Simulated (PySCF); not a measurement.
# Pd³¹⁺, Pd³²⁺, Pd³³⁺: ionisation energies in even-tempered 16s10p5d4f, part 3 of 3

Aim: the ionisation energy of palladium from differences of total energies, at each level of theory, and how far each lands from the tabulated value where there is one.

PySCF 2.14.0; even-tempered 16s10p5d4f, the non-relativistic Hamiltonian (point nucleus). The scripts are equivalent inputs of a driver's runs. Earlier steps stand in the parts before.

**4. Pd³³⁺**

**UHF**

input.py

```python
from pyscf import gto, scf, dft, mp, cc
mol = gto.M(atom="Pd 0 0 0", charge=33, spin=1, symmetry="D2h",
            basis=gto.etbs([(0, 16, 4.7, 2.5), (1, 10, 6.1, 2.5), (2, 5, 26, 2.7), (3, 4, 38, 2.7)]))
mf = scf.UHF(mol)
mf.irrep_nelec = {'Ag': (3, 3), 'B1u': (1, 1), 'B2u': (2, 1), 'B3u': (1, 1)}
mf.kernel()
```

Standard output:

```text
damping factor = 0
level_shift factor = 0
DIIS = <class 'pyscf.scf.diis.CDIIS'>
diis_start_cycle = 1
diis_space = 10
diis_damp = 0
SCF conv_tol = 1e-09
SCF conv_tol_grad = None
number electrons alpha = 7  beta = 6
cycle= 1 E= -4075.31473377293  delta_E= -0.00773  |g|= 0.0647  |ddm|= 0.0437
cycle= 2 E= -4075.31505966904  delta_E= -0.000326  |g|= 0.0144  |ddm|= 0.00893
cycle= 3 E= -4075.31507648836  delta_E= -1.68e-05  |g|= 0.000167  |ddm|= 0.00251
cycle= 4 E= -4075.31507648941  delta_E= -1.05e-09  |g|= 1.45e-05  |ddm|= 1.69e-05
cycle= 5 E= -4075.31507648942  delta_E= -1.14e-11  |g|= 7.4e-07  |ddm|= 2.12e-06
converged SCF energy = -4075.31507648942  <S^2> = 0.75125185  2S+1 = 2.0012515
```

CPU time 3 s on a shared host, the integrals not counted.

The occupied shells:

| shell | electrons | mean orbital energy (eV) | spread (eV) | rms radius (bohr) |
| --- | --- | --- | --- | --- |
| 1s α | 1 | -25617.5 | 0 | 0.0383 |
| 1s β | 1 | -25613.5 | 0 | 0.0383 |
| 2s α | 1 | -5233.9 | 0 | 0.152 |
| 2s β | 1 | -5231.2 | 0 | 0.152 |
| 2p α | 3 | -4995.6 | 4.331 | 0.133 |
| 2p β | 3 | -4990.8 | 5.961 | 0.133 |
| 3s α | 1 | -2060.8 | 0 | 0.365 |
| 3s β | 1 | -2045.0 | 0 | 0.365 |
| 3p α | 1 | -1985.1 | 0 | 0.351 |

⟨S²⟩ = 0.751, ⟨L²⟩ = 2.00.

Spin-orbit constants on these orbitals (cm⁻¹; bare nucleus, screened nucleus, mean field): 3p 185700, 177600, 174000. To first order in LS coupling the lowest level has J = 1/2 and lies 21.6 eV below the centre of the term.

A non-relativistic calculation at this Z misses sizeable relativistic shifts. Spin-orbit coupling, absent here, splits the open shell strongly.

**LDA**

Changes to input.py:

```diff
@@ -3,3 +3,3 @@
             basis=gto.etbs([(0, 16, 4.7, 2.5), (1, 10, 6.1, 2.5), (2, 5, 26, 2.7), (3, 4, 38, 2.7)]))
-mf = scf.UHF(mol)
+mf = dft.UKS(mol, xc="LDA,VWN")
 mf.irrep_nelec = {'Ag': (3, 3), 'B1u': (1, 1), 'B2u': (2, 1), 'B3u': (1, 1)}
```

Standard output:

```text
damping factor = 0
level_shift factor = 0
DIIS = <class 'pyscf.scf.diis.CDIIS'>
diis_start_cycle = 1
diis_space = 10
diis_damp = 0
SCF conv_tol = 1e-09
SCF conv_tol_grad = None
number electrons alpha = 7  beta = 6
XC functionals = LDA,VWN
    P. A. M. Dirac.,  Math. Proc. Cambridge Philos. Soc. 26, 376 (1930)
    F. Bloch.,  Z. Phys. 57, 545 (1929)
    S. H. Vosko, L. Wilk, and M. Nusair.,  Can. J. Phys. 58, 1200 (1980)
cycle= 1 E= -4070.77249245228  delta_E= -0.0156  |g|= 0.0498  |ddm|= 0.0408
cycle= 2 E= -4070.77250421051  delta_E= -1.18e-05  |g|= 0.00415  |ddm|= 0.00148
cycle= 3 E= -4070.77250429542  delta_E= -8.49e-08  |g|= 9.26e-05  |ddm|= 0.000117
cycle= 4 E= -4070.7725042955  delta_E= -8.73e-11  |g|= 2.18e-06  |ddm|= 4.77e-06
converged SCF energy = -4070.7725042955  <S^2> = 0.75019685  2S+1 = 2.0001968
```

It used 0.39 s of CPU time after the integrals (shared host).

**PBE**

input.py

```python
from pyscf import gto, scf, dft, mp, cc
mol = gto.M(atom="Pd 0 0 0", charge=33, spin=1, symmetry="D2h",
            basis=gto.etbs([(0, 16, 4.7, 2.5), (1, 10, 6.1, 2.5), (2, 5, 26, 2.7), (3, 4, 38, 2.7)]))
mf = dft.UKS(mol, xc="PBE")
mf.irrep_nelec = {'Ag': (3, 3), 'B1u': (1, 1), 'B2u': (2, 1), 'B3u': (1, 1)}
mf.kernel()
```

Standard output:

```text
damping factor = 0
level_shift factor = 0
DIIS = <class 'pyscf.scf.diis.CDIIS'>
diis_start_cycle = 1
diis_space = 10
diis_damp = 0
SCF conv_tol = 1e-09
SCF conv_tol_grad = None
number electrons alpha = 7  beta = 6
XC functionals = PBE
    J. P. Perdew, K. Burke, and M. Ernzerhof.,  Phys. Rev. Lett. 77, 3865 (1996)
    J. P. Perdew, K. Burke, and M. Ernzerhof.,  Phys. Rev. Lett. 78, 1396 (1997)
    J. P. Perdew, K. Burke, and M. Ernzerhof.,  Phys. Rev. Lett. 77, 3865 (1996)
    J. P. Perdew, K. Burke, and M. Ernzerhof.,  Phys. Rev. Lett. 78, 1396 (1997)
cycle= 1 E= -4075.44149433737  delta_E= -0.0102  |g|= 0.0199  |ddm|= 0.0377
cycle= 2 E= -4075.44150209144  delta_E= -7.75e-06  |g|= 0.00121  |ddm|= 0.00163
cycle= 3 E= -4075.44150211529  delta_E= -2.39e-08  |g|= 9.53e-05  |ddm|= 8.84e-05
cycle= 4 E= -4075.4415021154  delta_E= -1.03e-10  |g|= 2.41e-06  |ddm|= 5.17e-06
converged SCF energy = -4075.4415021154  <S^2> = 0.75036327  2S+1 = 2.0003632
```

CPU time 0.49 s on a shared host, the integrals not counted.

**PBE0**

Changes to input.py:

```diff
@@ -3,3 +3,3 @@
             basis=gto.etbs([(0, 16, 4.7, 2.5), (1, 10, 6.1, 2.5), (2, 5, 26, 2.7), (3, 4, 38, 2.7)]))
-mf = dft.UKS(mol, xc="PBE")
+mf = dft.UKS(mol, xc="PBE0")
 mf.irrep_nelec = {'Ag': (3, 3), 'B1u': (1, 1), 'B2u': (2, 1), 'B3u': (1, 1)}
```

Standard output:

```text
damping factor = 0
level_shift factor = 0
DIIS = <class 'pyscf.scf.diis.CDIIS'>
diis_start_cycle = 1
diis_space = 10
diis_damp = 0
SCF conv_tol = 1e-09
SCF conv_tol_grad = None
number electrons alpha = 7  beta = 6
XC functionals = PBE0
    C. Adamo and V. Barone.,  J. Chem. Phys. 110, 6158 (1999)
    M. Ernzerhof and G. E. Scuseria.,  J. Chem. Phys. 110, 5029 (1999)
cycle= 1 E= -4075.54473504975  delta_E= -0.00769  |g|= 0.0247  |ddm|= 0.037
cycle= 2 E= -4075.54476682657  delta_E= -3.18e-05  |g|= 0.00232  |ddm|= 0.00318
cycle= 3 E= -4075.54476714836  delta_E= -3.22e-07  |g|= 0.000114  |ddm|= 0.000345
cycle= 4 E= -4075.5447671487  delta_E= -3.4e-10  |g|= 3.67e-06  |ddm|= 1.08e-05
converged SCF energy = -4075.5447671487  <S^2> = 0.75053062  2S+1 = 2.0005306
```

It used 1.1 s of CPU time after the integrals (shared host).

**r2SCAN**

Changes to input.py:

```diff
@@ -3,3 +3,3 @@
             basis=gto.etbs([(0, 16, 4.7, 2.5), (1, 10, 6.1, 2.5), (2, 5, 26, 2.7), (3, 4, 38, 2.7)]))
-mf = dft.UKS(mol, xc="PBE0")
+mf = dft.UKS(mol, xc="R2SCAN")
 mf.irrep_nelec = {'Ag': (3, 3), 'B1u': (1, 1), 'B2u': (2, 1), 'B3u': (1, 1)}
```

Standard output:

```text
damping factor = 0
level_shift factor = 0
DIIS = <class 'pyscf.scf.diis.CDIIS'>
diis_start_cycle = 1
diis_space = 10
diis_damp = 0
SCF conv_tol = 1e-09
SCF conv_tol_grad = None
number electrons alpha = 7  beta = 6
XC functionals = R2SCAN
    J. W. Furness, A. D. Kaplan, J. Ning, J. P. Perdew, and J. Sun.,  J. Phys. Chem. Lett. 11, 8208-8215 (2020)
    J. W. Furness, A. D. Kaplan, J. Ning, J. P. Perdew, and J. Sun.,  J. Phys. Chem. Lett. 11, 9248-9248 (2020)
    J. W. Furness, A. D. Kaplan, J. Ning, J. P. Perdew, and J. Sun.,  J. Phys. Chem. Lett. 11, 8208-8215 (2020)
    J. W. Furness, A. D. Kaplan, J. Ning, J. P. Perdew, and J. Sun.,  J. Phys. Chem. Lett. 11, 9248-9248 (2020)
cycle= 1 E= -4075.76905053522  delta_E= -0.00928  |g|= 0.0343  |ddm|= 0.0528
cycle= 2 E= -4075.76909733377  delta_E= -4.68e-05  |g|= 0.00333  |ddm|= 0.00392
cycle= 3 E= -4075.76909779734  delta_E= -4.64e-07  |g|= 8.76e-05  |ddm|= 0.000429
cycle= 4 E= -4075.76909779741  delta_E= -7.73e-11  |g|= 4.46e-06  |ddm|= 4.91e-06
converged SCF energy = -4075.76909779741  <S^2> = 0.7508715  2S+1 = 2.0008713
```

It used 1.3 s of CPU time after the integrals (shared host).

**B97-3**

input.py

```python
from pyscf import gto, scf, dft, mp, cc
mol = gto.M(atom="Pd 0 0 0", charge=33, spin=1, symmetry="D2h",
            basis=gto.etbs([(0, 16, 4.7, 2.5), (1, 10, 6.1, 2.5), (2, 5, 26, 2.7), (3, 4, 38, 2.7)]))
mf = dft.UKS(mol, xc="HYB_GGA_XC_B97_3")
mf.irrep_nelec = {'Ag': (3, 3), 'B1u': (1, 1), 'B2u': (2, 1), 'B3u': (1, 1)}
mf.kernel()
```

Standard output:

```text
damping factor = 0
level_shift factor = 0
DIIS = <class 'pyscf.scf.diis.CDIIS'>
diis_start_cycle = 1
diis_space = 10
diis_damp = 0
SCF conv_tol = 1e-09
SCF conv_tol_grad = None
number electrons alpha = 7  beta = 6
XC functionals = HYB_GGA_XC_B97_3
    T. W. Keal and D. J. Tozer.,  J. Chem. Phys. 123, 121103 (2005)
cycle= 1 E= -4075.57866110471  delta_E= -0.00714  |g|= 0.0244  |ddm|= 0.041
cycle= 2 E= -4075.57869188435  delta_E= -3.08e-05  |g|= 0.00228  |ddm|= 0.00312
cycle= 3 E= -4075.57869219211  delta_E= -3.08e-07  |g|= 0.000144  |ddm|= 0.000333
cycle= 4 E= -4075.5786921927  delta_E= -5.93e-10  |g|= 2.83e-06  |ddm|= 1.45e-05
converged SCF energy = -4075.5786921927  <S^2> = 0.75052067  2S+1 = 2.0005206
```

CPU time 1.1 s on a shared host, the integrals not counted.

**TPSSh**

input.py

```python
from pyscf import gto, scf, dft, mp, cc
mol = gto.M(atom="Pd 0 0 0", charge=33, spin=1, symmetry="D2h",
            basis=gto.etbs([(0, 16, 4.7, 2.5), (1, 10, 6.1, 2.5), (2, 5, 26, 2.7), (3, 4, 38, 2.7)]))
mf = dft.UKS(mol, xc="TPSSH")
mf.irrep_nelec = {'Ag': (3, 3), 'B1u': (1, 1), 'B2u': (2, 1), 'B3u': (1, 1)}
mf.kernel()
```

Standard output:

```text
damping factor = 0
level_shift factor = 0
DIIS = <class 'pyscf.scf.diis.CDIIS'>
diis_start_cycle = 1
diis_space = 10
diis_damp = 0
SCF conv_tol = 1e-09
SCF conv_tol_grad = None
number electrons alpha = 7  beta = 6
XC functionals = TPSSH
    V. N. Staroverov, G. E. Scuseria, J. Tao, and J. P. Perdew.,  J. Chem. Phys. 119, 12129 (2003)
cycle= 1 E= -4075.94836455936  delta_E= -0.00745  |g|= 0.0258  |ddm|= 0.0434
cycle= 2 E= -4075.94838964545  delta_E= -2.51e-05  |g|= 0.00214  |ddm|= 0.00287
cycle= 3 E= -4075.94838983293  delta_E= -1.87e-07  |g|= 0.000144  |ddm|= 0.000262
cycle= 4 E= -4075.94838983327  delta_E= -3.43e-10  |g|= 3.12e-06  |ddm|= 1.04e-05
converged SCF energy = -4075.94838983327  <S^2> = 0.75055389  2S+1 = 2.0005538
```

It used 1.8 s of CPU time after the integrals (shared host).

**MP2 (outer shells)**

input.py

```python
from pyscf import gto, scf, dft, mp, cc
mol = gto.M(atom="Pd 0 0 0", charge=33, spin=1, symmetry="D2h",
            basis=gto.etbs([(0, 16, 4.7, 2.5), (1, 10, 6.1, 2.5), (2, 5, 26, 2.7), (3, 4, 38, 2.7)]))
mf = scf.UHF(mol)
mf.irrep_nelec = {'Ag': (3, 3), 'B1u': (1, 1), 'B2u': (2, 1), 'B3u': (1, 1)}
mf.kernel()
mp.UMP2(mf, frozen=1).kernel()
```

This step left no log, only its results.

It used 0.73 s of CPU time after the integrals (shared host).

With 11 electrons correlated, the MP2 correlation energy is -0.46385 hartree (-0.10653 same spin, -0.35732 opposite spin); the SCS form gives -0.46429. Largest pairs of shells: 2p-2p -0.2026, 3s-3s -0.0741, 2s-2p -0.0572, 2p-3s -0.0469, 3s-3p -0.0375.

**5. Orbital energies side by side**

Highest occupied Hartree-Fock shell of each state: Pd³¹⁺ 3p α at -1853.0 eV; Pd³²⁺ 3p α at -1918.7 eV; Pd³³⁺ 3p α at -1985.1 eV.

**6. The energy differences**

Ionisation energy: Pd³¹⁺ [Ne] 3s2 3p3 (4S) → Pd³²⁺ [Ne] 3s2 3p2 (3P).

| method | value (eV) | less the reference (eV) | CPU time, both states (s) |
| --- | --- | --- | --- |
| UHF | 1852.2 | -16.8 | 5.6 |
| LDA | 1852.9 | -16.1 | 0.77 |
| PBE | 1853.2 | -15.8 | 1 |
| PBE0 | 1853.3 | -15.7 | 1.9 |
| r2SCAN | 1853.9 | -15.1 | 2.5 |
| B97-3 | 1853.1 | -15.9 | 2.1 |
| TPSSh | 1853.3 | -15.7 | 4.2 |
| MP2 (outer shells) | 1852.6 | -16.4 | 7.5 |
| SCS-MP2 (outer shells) | 1852.3 | -16.7 | 7.5 |

Reference: 1869 ± 7 eV (semi-empirical (NIST evaluation); NIST Atomic Spectra Database, ionization energies). Spin-orbit coupling is strong in these open shells (close to jj coupling). The scalar numbers leave it out, so it can dominate the gap to the real levels. The calculation is non-relativistic, so it cannot be held against the reference.

Ionisation energy: Pd³²⁺ [Ne] 3s2 3p2 (3P) → Pd³³⁺ [Ne] 3s2 3p1 (2P).

| method | value (eV) | less the reference (eV) | CPU time, both states (s) |
| --- | --- | --- | --- |
| UHF | 1918.0 | -44.0 | 5.9 |
| LDA | 1919.4 | -42.6 | 0.77 |
| PBE | 1919.8 | -42.2 | 0.98 |
| PBE0 | 1919.7 | -42.3 | 2.1 |
| r2SCAN | 1920.0 | -42.0 | 2.5 |
| B97-3 | 1919.4 | -42.6 | 2.1 |
| TPSSh | 1919.7 | -42.3 | 3.7 |
| MP2 (outer shells) | 1918.3 | -43.7 | 7.4 |
| SCS-MP2 (outer shells) | 1918.1 | -43.9 | 7.4 |

Reference: 1962 ± 4 eV (semi-empirical (NIST evaluation); NIST Atomic Spectra Database, ionization energies). Spin-orbit coupling is strong in these open shells (close to jj coupling). The scalar numbers leave it out, so it can dominate the gap to the real levels. The calculation is non-relativistic, so it cannot be held against the reference.

Ionisation energy: Pd³³⁺ [Ne] 3s2 3p1 (2P) → Pd³⁴⁺ [Ne] 3s2 (1S).

| method | value (eV) | less the reference (eV) |
| --- | --- | --- |
| UHF | 1984.5 | -9.9 |
| LDA | 1986.4 | -8.0 |
| PBE | 1987.0 | -7.4 |
| PBE0 | 1986.7 | -7.7 |
| r2SCAN | 1986.5 | -7.9 |
| B97-3 | 1986.5 | -8.0 |
| TPSSh | 1986.8 | -7.6 |
| MP2 (outer shells) | 1984.9 | -9.6 |
| SCS-MP2 (outer shells) | 1984.7 | -9.7 |

Reference: 2016 ± 9 eV (semi-empirical (NIST evaluation); NIST Atomic Spectra Database, ionization energies). A first-order spin-orbit estimate (lowest level to lowest level, LS coupling) adds 21.568 eV; the last energy column includes it. The calculation is non-relativistic, so it cannot be held against the reference.

The differences also use runs on Pd³⁴⁺ [Ne] 3s2 (1S), which are not shown here. Times are CPU seconds on a shared host without the integrals; correlated rows include their Hartree-Fock run, whose time holds the symmetry-adapted start and any spin-orbit constants, while functionals begin from orbitals already made.

**7. What came out**

The summary covers parts 1 to 3.

| quantity | value |
| --- | --- |
| ionisation energy, Pd³¹⁺ | UHF 1852.2, MP2 (outer shells) 1852.6 eV; reference 1869 ± 7 |
| ionisation energy, Pd³²⁺ | UHF 1918.0, MP2 (outer shells) 1918.3 eV; reference 1962 ± 4 |
| ionisation energy, Pd³³⁺ | UHF 1984.5, MP2 (outer shells) 1984.9 eV; reference 2016 ± 9 |

What this shows: For the first difference the methods span 1.706 eV, from UHF (1852.2) to r2SCAN (1853.9). The reference is uncertain or not like for like (spin-orbit coupling or other relativistic terms), so no ranking of close methods is drawn. The basis is finite, and no extrapolation was made.
